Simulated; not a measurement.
# AlRu: two normal modes frozen in

A grid of calculations on AlRu (Pm-3m, No. 221; 4 atoms in the cell), to see where the energy is lowest and how it rises around there.

Method: DFT PBE, scalar-relativistic, plane waves, PAW.

3 further runs of the same task are left out: 3 set aside as unsound or not needed. Runs told in other sessions of the task aren't counted.

### Step 1. The structure to begin with

Symmetry: Pm-3m, No. 221, cubic system. Conventional cell: a = 2.992 Å, b = 2.992 Å, c = 2.992 Å, α = 90.00°, β = 90.00°, γ = 90.00°. Around Al (site symmetry m-3m) lie 8 Ru at 2.59 Å. Ru (site symmetry m-3m) is surrounded by 8 Al at 2.59 Å.

As a file:

```cif
data_structure
_symmetry_space_group_name_H-M 'Pm-3m'
_symmetry_Int_Tables_number 221
_cell_length_a 2.9916
_cell_length_b 2.9916
_cell_length_c 2.9916
_cell_angle_alpha 90.000
_cell_angle_beta 90.000
_cell_angle_gamma 90.000
_cell_volume 26.77
loop_
_atom_site_label
_atom_site_type_symbol
_atom_site_symmetry_multiplicity
_atom_site_Wyckoff_symbol
_atom_site_fract_x
_atom_site_fract_y
_atom_site_fract_z
_atom_site_occupancy
Al1 Al 1 a 0.00000 0.00000 0.00000 1
Ru1 Ru 1 b 0.50000 0.50000 0.50000 1
```

The structure comes from the Crystallography Open Database.

### Step 2. Quick check of gap, pressure and forces

input.yaml reads:

```yaml
crystal:
  lattice:
    - [2.9916, 0.0, 0.0]
    - [0.0, 2.9916, 0.0]
    - [0.0, 0.0, 2.9916]
  atoms:
    - { symbol: Al, position: [0.0, 0.0, 0.0] }
    - { symbol: Ru, position: [0.5, 0.5, 0.5] }
basis:
  ecutwfc: 420
kpoints:
  mp_grid: { grid: [6, 6, 6] }
hamiltonian:
  xc: pbe
  pseudopotentials: { kind: paw, paw: { folder: soft_1 } }
scf:
  occupations: { method: gaussian, width: 0.1 }
output:
  forces: true
  stress: true
  eigenvalues: true
```

Launch:

```bash
dft run input.yaml --threads 2 --pin off --max-ram 4096MiB --backend cpu --events-out ev --progress --plain --runs-dir out
```

What it wrote, shortened:

```text
[...]
SCF converged after 7 iterations
Free energy (F): -6417.513728 eV
[...]
E sigma→0 (E₀):  -6417.507176 eV
Entropy (-TS):   -0.013105 eV (-6.553 meV/atom)
Fermi energy:    15.875797 eV
[...]
--- Forces (eV/Å), atoms counted from 1 ---
  atom   1  Al    -0.00000000    -0.00000000    -0.00000000
  atom   2  Ru     0.00000000     0.00000000     0.00000000
[...]
--- Stress (GPa, compression-positive) ---
        2.469987       0.000000       0.000000
        0.000000       2.469987      -0.000000
        0.000000       0.000000       2.469987
  P = ⅓ Tr σ = 2.4700 GPa (24.700 kbar)
--- Band table (eV; the first three rows and the last of 20) ---
  k-point 0: bands = ["-55.8072", "-25.7529", "-25.7529", "-25.7529", "6.3431", "12.4439", "12.4439", "16.1714", "16.1714", "16.1714", "22.0808", "22.0808", "22.0808", "26.9300"]
[...]
```

It took 0.22 s on 2 threads of AMD EPYC 9R45 (Zen 5), shared host; peak memory 0.28 GiB.

Read-out: pressure 2.5 GPa, largest force 0.00 eV/Å, gap on this mesh none (metal). By this gap the next run takes a mesh of 14×14×14.

### Step 3. Relaxing cell and atoms

input.yaml: that of step 2 with these lines changed.

```diff
@@ -11,3 +11,3 @@
 kpoints:
-  mp_grid: { grid: [6, 6, 6] }
+  mp_grid: { grid: [14, 14, 14] }
 hamiltonian:
@@ -21 +21,6 @@
   eigenvalues: true
+relax:
+  adjacent_minimum: "off"
+  f_tol: 0.005
+  max_steps: 80
+  cell: { stress_tol: 0.05 }
```

Launch:

```bash
dft run input.yaml --threads 2 --pin off --max-ram 4096MiB --backend cpu --events-out ev --progress --plain --runs-dir out
```

What it wrote:

```text
Warning: RAYON_NUM_THREADS=2 ignored (pool sized by the plan → 2); use --threads N
Engine: dft, x86_64-unknown-linux-gnu
Pseudopotentials: kind: paw
Pseudopotential: Al, paw, valence charge 3, recommended cutoff 420 eV (normal), <dir>
Pseudopotential: Ru, paw, valence charge 16, recommended cutoff 420 eV (normal), <dir>
Functional definition: PBE
  parameter kappa = 0.804
  parameter beta = 0.06672455060314922
  exchange = pbe_x(kappa = kappa, mu = beta*pi^2/3)
  correlation = pbe_c(beta = beta)
Crystal: 2 atoms, lattice volume = 26.774 Å³
Basis set: ecut = 420 eV, 485 PW (Γ), exchange–correlation on 40×40×40 points (8 copies of the dense FFT grid, shifted against one another)
Bands: 14, of which v1, the nominal top of the filled ones, is band 10 counted from 1 (9 counted from 0)
Symmetry: 48 space group operations
Space group: Pm-3m (ITA 221), of the structure as read, at distance tolerance 3.0e-5 Å
k-points: 120 of 2744
Non-local potential: Al, projectors of the file, l = 0: 2, l = 1: 2, l = 2: 1
Non-local potential: Ru, projectors of the file, l = 0: 3, l = 1: 2, l = 2: 2, l = 3: 1
PAW form: soft (Blöchl's): semilocal exchange-correlation on the pseudo side does not see the compensation charge
PAW one-centre angular grid: Al, 110 points (default); XC on 64 Gauss nodes
PAW one-centre angular grid: Ru, 590 points (default); XC on 64 Gauss nodes
Initial density: superposition of atomic densities (chi_scale 0.1, normalization cell, long waves kept (reshape's long-wave potential 0.00 eV rms))
Initial wavefunctions: pseudopotential atomic-orbital guess
Functional: x = pbe(κ = 0.804, μ = 0.2195149727645171), c = pbe(β = 0.06672455060314922)
SCF iter   1: F=—  HF=-6418.399582 eV  |F-HF|=—  |Δ(HF+E_count)|=         —  Δρ=1.10e-1  dr2=3.91e0  ethr=3.10e-3  ⟨swp⟩=4.9  Hψ=8374  notcnv=0
preconditioner: auto → none  [metal: Δε(μ)=0.009 eV  Ē_g=8.763 eV  σ=0.100 eV  W_gap=0.05  n_scr=6 (ndim 8)  ℏωp=23.8 eV  f_vac=0.000  D(μ)=1.45/eV (n_scr^D=18)  sad-step TF]
SCF iter   2: F=—  HF=-6417.833615 eV  |F-HF|=—  |Δ(HF+E_count)|=   5.66e-1  Δρ=6.60e-2  dr2=1.45e0  ethr=3.10e-3  ⟨swp⟩=2.9  Hψ=3776  notcnv=0  defer=26
SCF iter   3: F=—  HF=-6417.511032 eV  |F-HF|=—  |Δ(HF+E_count)|=   3.23e-1  Δρ=4.14e-3  dr2=5.44e-3  ethr=3.10e-3  ⟨swp⟩=2.1  Hψ=2747  notcnv=0  defer=26
SCF iter   4: F=—  HF=-6417.510405 eV  |F-HF|=—  |Δ(HF+E_count)|=   6.28e-4  Δρ=5.21e-4  dr2=1.60e-5  ethr=2.86e-5  ⟨swp⟩=1.3  Hψ=2680  notcnv=0  defer=18
SCF iter   5: F=—  HF=-6417.510462 eV  |F-HF|=—  |Δ(HF+E_count)|=   5.73e-5  Δρ=1.21e-4  dr2=2.95e-6  ethr=8.42e-8  ⟨swp⟩=2.0  Hψ=2799  notcnv=0  defer=18
SCF iter   6: F=-6417.510461 eV  HF=-6417.510461 eV  |F-HF|=1.78e-8  |Δ(HF+E_count)|=   8.12e-7  Δρ=9.17e-6  dr2=2.27e-8  ethr=5.26e-10  ⟨swp⟩=4.0  Hψ=7577  notcnv=0
SCF 1 converged in 6 iterations: F = -6417.510461 eV  dr2 = 2.27e-8
relax step   1: F+E_penalty+E_count = -6417.51046119 eV  Δ(F+E_penalty+E_count) = +0.000e0 eV  max|allowed force component| = 1.225e-28 eV/Å  Δτ_max = 0.0000 Å  P = +2.562 GPa  Ω = 26.774 Å³  (6 SCF iters, dr2 threshold 1.00e-7 eV, accepted)
Crystal: 2 atoms, lattice volume = 27.182 Å³
Basis set: ecut = 420 eV, 515 PW (Γ), exchange–correlation on 40×40×40 points (8 copies of the dense FFT grid, shifted against one another)
Initial density: handed on by an earlier stage of this run
Initial wavefunctions: those handed on with the density
iter 1 solved again at ethr=5.74e-6 eV; its pass at ethr=3.10e-3 eV (dr2=1.09e-3 eV) is discarded
SCF iter   1: F=—  HF=-6417.512847 eV  |F-HF|=—  |Δ(HF+E_count)|=         —  Δρ=1.75e-3  dr2=1.18e-3  ethr=5.74e-6  ⟨swp⟩=1.4  Hψ=9434  notcnv=0
preconditioner: auto → none  [metal: Δε(μ)=0.013 eV  Ē_g=8.774 eV  σ=0.100 eV  W_gap=0.07  n_scr=6 (ndim 8)  ℏωp=23.6 eV  f_vac=0.000  D(μ)=1.98/eV (n_scr^D=26)]
SCF iter   2: F=—  HF=-6417.512603 eV  |F-HF|=—  |Δ(HF+E_count)|=   2.43e-4  Δρ=6.34e-4  dr2=1.38e-4  ethr=5.74e-6  ⟨swp⟩=1.2  Hψ=1730  notcnv=0
SCF iter   3: F=—  HF=-6417.512595 eV  |F-HF|=—  |Δ(HF+E_count)|=   8.84e-6  Δρ=9.96e-5  dr2=2.83e-6  ethr=7.28e-7  ⟨swp⟩=2.0  Hψ=2134  notcnv=0
iter 4 did not close the SCF: its close was put off for the readings that it lacked (scf_convergence_deferred on its scf_iter line)
SCF iter   4: F=-6417.512594 eV  HF=-6417.512594 eV  |F-HF|=1.35e-8  |Δ(HF+E_count)|=   4.05e-7  Δρ=1.38e-5  dr2=1.14e-8  ethr=1.49e-8  ⟨swp⟩=2.1  Hψ=2227  notcnv=0
iter 5 did not close the SCF: its close was put off for the readings that it lacked (scf_convergence_deferred on its scf_iter line)
SCF iter   5: F=-6417.512594 eV  HF=-6417.512594 eV  |F-HF|=2.00e-11  |Δ(HF+E_count)|=   1.62e-8  Δρ=4.32e-7  dr2=3.81e-11  ethr=6.00e-11  ⟨swp⟩=2.6  Hψ=2708  notcnv=0
SCF iter   6: F=-6417.512594 eV  HF=-6417.512594 eV  |F-HF|=9.09e-13  |Δ(HF+E_count)|=  2.73e-12  Δρ=2.95e-8  dr2=8.43e-14  ethr=1.00e-12  ⟨swp⟩=1.0  Hψ=3882  notcnv=0
SCF 2 converged in 6 iterations: F = -6417.512594 eV  dr2 = 8.43e-14
relax step   2: F+E_penalty+E_count = -6417.51259420 eV  Δ(F+E_penalty+E_count) = -2.133e-3 eV  max|allowed force component| = 9.565e-30 eV/Å  Δτ_max = 0.0000 Å  P = -0.583 GPa  Ω = 27.182 Å³  energy of the carried Pulay correction = -3.321e-4 eV  (6 SCF iters, dr2 threshold 2.00e-7 eV, accepted)
Crystal: 2 atoms, lattice volume = 27.105 Å³
iter 1 solved again at ethr=2.19e-7 eV; its pass at ethr=3.10e-3 eV (dr2=4.16e-5 eV) is discarded
SCF iter   1: F=—  HF=-6417.512778 eV  |F-HF|=—  |Δ(HF+E_count)|=         —  Δρ=3.30e-4  dr2=4.19e-5  ethr=2.19e-7  ⟨swp⟩=1.3  Hψ=8939  notcnv=0
preconditioner: auto → none  [metal: Δε(μ)=0.018 eV  Ē_g=8.784 eV  σ=0.100 eV  W_gap=0.10  n_scr=6 (ndim 8)  ℏωp=23.7 eV  f_vac=0.000  D(μ)=1.96/eV (n_scr^D=18)]
SCF iter   2: F=—  HF=-6417.512800 eV  |F-HF|=—  |Δ(HF+E_count)|=   2.12e-5  Δρ=1.17e-4  dr2=4.68e-6  ethr=2.19e-7  ⟨swp⟩=1.2  Hψ=1725  notcnv=0
iter 3 did not close the SCF: its close was put off for the readings that it lacked (scf_convergence_deferred on its scf_iter line)
SCF iter   3: F=-6417.512798 eV  HF=-6417.512798 eV  |F-HF|=7.39e-8  |Δ(HF+E_count)|=   1.22e-6  Δρ=1.92e-5  dr2=1.05e-7  ethr=2.46e-8  ⟨swp⟩=1.9  Hψ=2060  notcnv=0
iter 4 did not close the SCF: its close was put off for the readings that it lacked (scf_convergence_deferred on its scf_iter line)
SCF iter   4: F=-6417.512798 eV  HF=-6417.512798 eV  |F-HF|=4.82e-10  |Δ(HF+E_count)|=   1.44e-8  Δρ=2.61e-6  dr2=4.03e-10  ethr=5.51e-10  ⟨swp⟩=2.1  Hψ=2181  notcnv=0
iter 5 did not close the SCF: its close was put off for the readings that it lacked (scf_convergence_deferred on its scf_iter line)
SCF iter   5: F=-6417.512798 eV  HF=-6417.512798 eV  |F-HF|=9.09e-13  |Δ(HF+E_count)|=  5.69e-10  Δρ=1.14e-7  dr2=2.24e-12  ethr=2.12e-12  ⟨swp⟩=2.5  Hψ=2655  notcnv=0
SCF iter   6: F=-6417.512798 eV  HF=-6417.512798 eV  |F-HF|=9.09e-13  |Δ(HF+E_count)|=  9.09e-13  Δρ=6.11e-9  dr2=3.47e-15  ethr=1.00e-12  ⟨swp⟩=1.0  Hψ=3840  notcnv=0
SCF 3 converged in 6 iterations: F = -6417.512798 eV  dr2 = 3.47e-15
relax step   3: F+E_penalty+E_count = -6417.51279844 eV  Δ(F+E_penalty+E_count) = -2.042e-4 eV  max|allowed force component| = 5.769e-30 eV/Å  Δτ_max = 0.0000 Å  P = -0.012 GPa  Ω = 27.105 Å³  energy of the carried Pulay correction = -2.702e-4 eV  (6 SCF iters, dr2 threshold 2.00e-7 eV, accepted)
Basis set: ecut = 420 eV, 515 PW (Γ), exchange–correlation on 48×48×48 points (8 copies of the dense FFT grid, shifted against one another)
Initial wavefunctions: pseudopotential atomic-orbital guess (no wavefunctions were taken with the density)
iter 1 solved again at ethr=1.26e-8 eV; its pass at ethr=3.10e-3 eV (dr2=2.40e-6 eV) is discarded
SCF iter   1: F=—  HF=-6417.513067 eV  |F-HF|=—  |Δ(HF+E_count)|=         —  Δρ=4.87e-5  dr2=3.54e-8  ethr=1.26e-8  ⟨swp⟩=3.1  Hψ=13498  notcnv=0
preconditioner: auto → none  [metal: Δε(μ)=0.016 eV  Ē_g=8.785 eV  σ=0.100 eV  W_gap=0.09  n_scr=6 (ndim 8)  ℏωp=23.7 eV  f_vac=0.000  D(μ)=1.97/eV (n_scr^D=18)]
SCF iter   2: F=—  HF=-6417.513082 eV  |F-HF|=—  |Δ(HF+E_count)|=   1.49e-5  Δρ=2.40e-5  dr2=5.66e-9  ethr=1.86e-10  ⟨swp⟩=2.3  Hψ=2582  notcnv=0
SCF iter   3: F=—  HF=-6417.513083 eV  |F-HF|=—  |Δ(HF+E_count)|=   2.45e-7  Δρ=4.12e-6  dr2=1.90e-10  ethr=2.98e-11  ⟨swp⟩=2.8  Hψ=2845  notcnv=0
iter 4 did not close the SCF: its close was put off for the readings that it lacked (scf_convergence_deferred on its scf_iter line)
SCF iter   4: F=-6417.513083 eV  HF=-6417.513083 eV  |F-HF|=6.37e-12  |Δ(HF+E_count)|=   7.46e-9  Δρ=2.01e-7  dr2=3.60e-12  ethr=1.00e-12  ⟨swp⟩=2.3  Hψ=2522  notcnv=0
iter 5 did not close the SCF: its close was put off for the readings that it lacked (scf_convergence_deferred on its scf_iter line)
SCF iter   5: F=-6417.513083 eV  HF=-6417.513083 eV  |F-HF|=0.00e0  |Δ(HF+E_count)|=  8.19e-12  Δρ=1.04e-8  dr2=2.20e-14  ethr=1.00e-12  ⟨swp⟩=1.0  Hψ=1680  notcnv=0
iter 6 did not close the SCF: its close was put off for the readings that it lacked (scf_convergence_deferred on its scf_iter line)
SCF iter   6: F=-6417.513083 eV  HF=-6417.513083 eV  |F-HF|=9.09e-13  |Δ(HF+E_count)|=  9.09e-13  Δρ=1.41e-9  dr2=2.41e-16  ethr=1.00e-12  ⟨swp⟩=1.0  Hψ=1680  notcnv=0
iter 7 did not close the SCF: its close was put off for the readings that it lacked (scf_convergence_deferred on its scf_iter line)
SCF iter   7: F=-6417.513083 eV  HF=-6417.513083 eV  |F-HF|=0.00e0  |Δ(HF+E_count)|=  9.09e-13  Δρ=2.15e-10  dr2=1.21e-17  ethr=1.00e-12  ⟨swp⟩=1.0  Hψ=1680  notcnv=0
SCF iter   8: F=-6417.513083 eV  HF=-6417.513083 eV  |F-HF|=3.64e-12  |Δ(HF+E_count)|=  1.82e-12  Δρ=5.01e-11  dr2=4.27e-19  ethr=1.00e-12  ⟨swp⟩=1.7  Hψ=3956  notcnv=0
SCF 4 converged in 8 iterations: F = -6417.513083 eV  dr2 = 4.27e-19
relax step   4: F+E_penalty+E_count = -6417.51308257 eV  Δ(F+E_penalty+E_count) = -2.841e-4 eV  max|allowed force component| = 1.611e-30 eV/Å  Δτ_max = 0.0000 Å  P = -0.008 GPa  Ω = 27.105 Å³  stress off target by 8.28e-3 GPa  SCF on the basis re-selected at this cell (its energy is not comparable with the rows above)  (8 SCF iters)
basis re-selected at this cell: Δ(F+E_penalty+E_count) = -2.841e-4 eV, ΔP = +0.004 GPa vs the last step (what re-selecting the basis moved, of the pressure what is left beyond the Pulay correction that the steps carried, after the strain that the cell walked since its last selection, with what the two solves' SCF thresholds leave and, on support functions, any second-order correction that the steps lacked; it is no measure of the basis error at this ecutwfc). The dense FFT grid was sized anew with the basis: this SCF ran on 24×24×24 points, the steps before it on 20×20×20, so part of this shift can come from that change (see relax.cell in the input reference). This SCF's stress stands 8.28e-3 GPa from its target on what of the cell is left free (relax.cell.stress_tol is 5.00e-2 GPa) and its largest allowed force component is 1.61e-30 eV/Å (relax.f_tol is 5.00e-3 eV/Å): within both
SCF converged after 8 iterations
Free energy (F): -6417.513083 eV
Harris-Foulkes:  -6417.513083 eV  (|F-HF|=3.64e-12)
Internal energy: -6417.503252 eV  (E = F + TS)
E sigma→0 (E₀):  -6417.508167 eV
Entropy (-TS):   -0.009830 eV (-4.915 meV/atom)
Fermi energy:    15.766501 eV
--- Per-component energies (eV) ---
  E_band       = -125.933760
  E_kinetic    = 487.496074
  E_local      = -1823.178617  (includes V_loc(G=0)·N_el)
  E_nonlocal   = 425.270018
  E_hartree    = 661.385026
  E_xc         = -209.169815
  E_vxc        = -246.081610  (∫ρ·V_xc dr)
  E_paw        = -3972.644103  (= ΣΔE_a)
  E_vpaw       = -292.210340  (= ΣTr[D̂ρ^β])
  E_aug_tail   = 0.000663  (compensation charges beyond the density's cutoff)
  E_ewald      = -1986.662498
  E_smearing   = -0.009830  (= −TS)
  E_closure    = 0.000000  (closes the sum)
  Σ components = -6417.513083   (vs F -6417.513083, Δ=0.00e0)
--- Forces (eV/Å), atoms counted from 1 ---
  atom   1  Al     0.00000000     0.00000000    -0.00000000
  atom   2  Ru     0.00000000     0.00000000     0.00000000
  max |Σ_I F_I| component: 3.09e-30 eV/Å
--- Stress (GPa, compression-positive) ---
       -0.008279       0.000000       0.000000
        0.000000      -0.008279       0.000000
        0.000000       0.000000      -0.008279
  P = ⅓ Tr σ = -0.0083 GPa (-0.083 kbar)
--- Band table (eV; the first three rows and the last of 120) ---
  k-point 0: bands = ["-56.0233", "-25.9718", "-25.9718", "-25.9718", "6.1804", "12.2693", "12.2693", "15.9439", "15.9439", "15.9439", "21.7904", "21.7904", "21.7904", "26.6255"]
  k-point 1: bands = ["-56.0226", "-25.9818", "-25.9709", "-25.9709", "6.2771", "12.3025", "12.3034", "15.8229", "15.8229", "15.9557", "21.3080", "21.9854", "21.9854", "26.4109"]
  k-point 2: bands = ["-56.0205", "-26.0097", "-25.9686", "-25.9686", "6.5630", "12.3739", "12.4009", "15.5143", "15.5143", "15.9892", "20.2868", "22.5158", "22.5158", "25.8490"]
  k-point 119: bands = ["-55.9799", "-26.1248", "-26.1248", "-26.1248", "11.2095", "11.2095", "11.2095", "17.3671", "17.3671", "18.2785", "19.8671", "19.8671", "19.8671", "24.1896"]
--- Relaxed structure (3 steps of the walk, 3 accepted, 1 SCFs on fresh bases) ---
  F+E_penalty+E_count = -6417.51308257 eV   max|allowed force component| = 1.611e-30 eV/Å   (the final SCF, on the basis selected at the relaxed cell)
  cell:  # Å, volume = 27.1052 Å³
    - [3.0038895946441935, 1.504632769052528e-36, -1.2839532962581574e-34]
    - [-9.479186445030925e-35, 3.0038895946441935, -4.81482486096809e-35]
    - [-1.925929944387236e-34, -4.81482486096809e-35, 3.0038895946441935]
  atoms:
    - { symbol: Al, position: [9.656688449586996e-35, 2.145930766573139e-35, 3.2188961498655034e-35] }
    - { symbol: Ru, position: [0.5, 0.5, 0.5] }
```

It took 2.1 s on 2 threads of AMD EPYC 9R45 (Zen 5), shared host; peak memory 0.38 GiB.

The steps of the relaxation:

| step | E - E(step 1) (eV/cell) | largest force component (eV/Å) | pressure (GPa) | volume (Å³) |
| --- | --- | --- | --- | --- |
| 1 | 0.0000 | 0.0000 | 2.56 | 26.77 |
| 2 | -0.0021 | 0.0000 | -0.58 | 27.18 |
| 3 | -0.0023 | 0.0000 | -0.01 | 27.11 |
| 4 | -0.0026 | 0.0000 | -0.01 | 27.11 |

Step 1 is the start. Step 4 repeats the geometry before it on a plane-wave basis chosen anew for that cell, so its energy need not be comparable with the rows above.

|  | before | after | change |
| --- | --- | --- | --- |
| a (Å) | 2.992 | 3.004 | +0.4 % |
| b (Å) | 2.992 | 3.004 | +0.4 % |
| c (Å) | 2.992 | 3.004 | +0.4 % |
| volume (Å³/atom) | 13.39 | 13.55 | +1.2 % |
| shortest distance (Å) | 2.591 | 2.601 | +0.4 % |
| space group (0.01 Å) | Pm-3m | Pm-3m | same |

The run keeps the 48 symmetry operations of the start, so it could not have lowered the symmetry.

### Step 4. Reference run: the relaxed cell repeated 2 times

input.yaml reads:

```yaml
crystal:
  lattice:
    - [3.0038895946, 0.0, 0.0]
    - [0.0, 3.0038895946, 0.0]
    - [0.0, 0.0, 6.0077791893]
  atoms:
    - { symbol: Al, position: [0.0, 0.0, 0.0] }
    - { symbol: Al, position: [0.0, 0.0, 0.5] }
    - { symbol: Ru, position: [0.5, 0.5, 0.25] }
    - { symbol: Ru, position: [0.5, 0.5, 0.75] }
basis:
  ecutwfc: 420
kpoints:
  mp_grid: { grid: [14, 14, 8] }
hamiltonian:
  xc: pbe
  pseudopotentials: { kind: paw, paw: { folder: soft_1 } }
scf:
  occupations: { method: gaussian, width: 0.15 }
output:
  forces: true
  stress: true
  eigenvalues: true
```

Launch:

```bash
dft run input.yaml --threads 2 --pin off --max-ram 4096MiB --backend cpu --events-out ev --progress --plain --runs-dir out
```

What it wrote, shortened:

```text
Warning: RAYON_NUM_THREADS=2 ignored (pool sized by the plan → 2); use --threads N
[...]
[... 4 set-up lines as earlier in the session ...]
[...]
Crystal: 4 atoms, lattice volume = 54.210 Å³
[...]
  atom   1  Al    -0.00000000     0.00000000     0.00000000
  atom   2  Al     0.00000000     0.00000000     0.00000000
  atom   3  Ru     0.00000000     0.00000000     0.00000000
  atom   4  Ru     0.00000000     0.00000000     0.00000000
[...]
--- Stress (GPa, compression-positive) ---
        0.102610       0.000000       0.000000
        0.000000       0.102610       0.000000
        0.000000       0.000000      -0.111394
  P = ⅓ Tr σ = 0.0313 GPa (0.313 kbar)
--- Band table (eV; the first three rows and the last of 180) ---
[... band rows left out ...]
[...]
```

It took 2 s on 2 threads of AMD EPYC 9R45 (Zen 5), shared host; peak memory 0.47 GiB.

### Step 5. Normal modes

input.yaml: that of step 4 with these lines changed.

```diff
@@ -20,4 +20,8 @@
 output:
-  forces: true
-  stress: true
   eigenvalues: true
+phonons:
+  method: fd
+  supercell: [1, 1, 1]
+  amplitude: 0.02
+  eigenvectors: true
+  dielectric: false
```

Launch:

```bash
dft run input.yaml --threads 2 --pin off --max-ram 4096MiB --backend cpu --events-out ev --progress --plain --runs-dir out
```

What it wrote, shortened:

```text
Warning: RAYON_NUM_THREADS=2 ignored (pool sized by the plan → 2); use --threads N
[...]
[... 4 set-up lines as earlier in the session ...]
[...]
Crystal: 4 atoms, lattice volume = 54.210 Å³
[...]
  ASR residual: 4.085e-3 → 0.000e0 eV/Å²; symmetrization residual: 1.957e-3 eV/Å²
  largest component of a force at the reference: 4.7e-31 eV/Å
  ASR residual per site (eV/Å²): 4.09e-3 4.09e-3 3.89e-3 3.89e-3
  Γ frequencies (cm⁻¹): 0.00 0.00 0.00 155.96 155.96 209.05 282.92 282.92 307.03 307.53 307.53 328.51
  density of states and harmonic sums: on the 20×20×10 q-mesh, interpolated from the force constants of a 1×1×1 supercell (no non-analytic term)
  largest difference from the sums on the solved wave vectors: F 4.78e-1 eV, S 7.36e-4 and C_V 2.58e-4 eV/K
[...]
```

Wall time 17 s (2 threads of AMD EPYC 9R45 (Zen 5), shared host); peak memory 0.84 GiB.

Wavenumbers in cm⁻¹, from the file of eigenvectors (i: imaginary; no LO–TO term): 1: 0, 2: 0, 3: 0, 4: 156, 5: 156, 6: 209, 7: 283, 8: 283, 9: 307, 10: 308, 11: 308, 12: 329. The cell doubles the primitive one, so its zone centre also holds the primitive cell's point q = (0, 0, 1/2). Three modes near zero are the rigid translations.

### Step 6. Plan of the scan

The energy is mapped over two normal modes frozen in (zone-centre modes of the cell shown, which folds in the wave vector (0, 0, 1/2) of the primitive cell).

The axes are (1) amplitude of mode 4 (156 cm⁻¹), largest displacement: 11 values from −0.081 Å; (2) amplitude of mode 12 (329 cm⁻¹), largest displacement: 11 values from −0.075 Å.

Nothing else is relaxed (the cell and all other modes fixed). Energies count from the relaxed high-symmetry cell. Points are written as (first, second).

Displacement patterns for an amplitude of 1 (Å):

```tsv
atom	x1	y1	z1	x2	y2	z2
Al1	0.000	0.000	0.000	0.000	0.000	1.000
Al2	0.000	0.000	0.000	0.000	0.000	-1.000
Ru3	1.000	0.000	0.000	0.000	0.000	0.000
Ru4	-1.000	0.000	0.000	0.000	0.000	0.000
```

Below, 8 of the grid's runs; all are launched alike.

(Continued in part 2 of 2.)
